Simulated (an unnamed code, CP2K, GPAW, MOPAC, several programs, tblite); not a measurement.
# Y₂CI₂ (P-3m1) from semi-empirical methods to plane-wave DFT

Y₂CI₂ (P-3m1) from a database of computed structures, relaxed with r2SCAN+rVV10 in the unnamed code, was computed with several methods. It is trigonal, P-3m1 (No. 164); a = 3.858 Å, c = 10.470 Å in the conventional setting, 26.99 Å³ an atom. Around Y lie 3 C at 2.58 Å and 3 I at 3.10 Å; around C lie 6 Y at 2.58 Å; around I lie 3 Y at 3.10 Å. No spin polarisation and no zero-point or thermal motion.

Space group P-3m1 (No. 164). a = 3.858 Å, b = 3.858 Å, c = 10.470 Å, α = 90.00°, β = 90.00°, γ = 120.00°
```
atom  site  symmetry       x       y       z
   Y    2d       3m.  0.3333  0.6667  0.1251
   C    1a      -3m.  0.0000  0.0000  0.0000
   I    2d       3m.  0.3333  0.6667  0.6692
```

Gaps and times are for a single point on this cell; volume and bulk modulus come from each method's own relaxation or energy curve at fixed shape, which is too stiff where a cell has free coordinates or axes. Times are rough, from shared hosts (Arm Neoverse V1), and each method has its own mesh and cell size. A dagger marks a closed or tiny gap in a crystal that DFT finds insulating: a failure of the method or a wrong SCF state. A double dagger marks a value from a curve with shape and coordinates held. PM7 (MOPAC): levels, charges or heat of formation failed a check of plausibility, so no values are given. A star marks a curve whose lowest point is an end point. PM6 (MOPAC), PM7 (MOPAC), GFN1-xTB (tblite) treat a cluster of cells at its zone centre, which samples few k points: where these miss a band edge, the gap comes out too large for that reason alone. Gaps from k meshes are read at a limited set of points (mesh, symmetry points, PBE's band edges), so each method's own least gap may be somewhat smaller. xTB and the PM methods were fitted mostly to molecules, and can miss a solid's gap by electronvolts. Minimal bases can be far off for gaps. Curves at held shape can't give the bulk modulus of a layered or molecular crystal, so none is listed. GLLB-SC's gap includes the derivative discontinuity. d marks a direct gap, i an indirect one (no mark: not told apart), a dash a value that wasn't computed or didn't pass its checks.

| method | kind | gap (eV) | own volume (Å³/atom) | bulk modulus (GPa) | atoms computed | processor time |
| --- | --- | --- | --- | --- | --- | --- |
| GFN1-xTB (tblite) | tight binding | 0.65 | 29.92*‡ | – | 45 | – |
| light PBE (260 eV, its own mesh) | light plane-wave | 0.45 i | – | – | 5 | 3.4 s |
| PM7 (MOPAC) | semi-empirical | – | – | – | 45 | – |
| PBE/SZV (CP2K) | small basis | overlap 0.20† | 26.58‡ | – | 5 | – |
| PBE | semilocal | 0.46 i | – | – | 5 | 23 s |
| PM6 (MOPAC) | semi-empirical | 5.23 | – | – | 45 | – |
| r2SCAN | semilocal | 0.79 i | – | – | 5 | 50 s |
| PBE/DZVP (CP2K) | small basis | 0.42 i | 27.39‡ | – | 5 | – |
| GLLB-SC (GPAW) | model potential | 1.36 | – | – | 5 | – |

Against r2SCAN (0.79 eV) and with closed or daggered gaps left aside, the nearest gap at the points sampled is that of GFN1-xTB (tblite) (-0.14 eV) and the farthest that of PM6 (MOPAC) (+4.44 eV). r2SCAN is only a yardstick of convenience: semilocal gaps usually lie below measured ones, which GLLB-SC and hybrids aim to mend.

Runs without a result: GFN2-xTB (tblite) (single point).

No spin-orbit coupling is included; it can move band edges with weight on the heavy atoms by tenths of an eV.
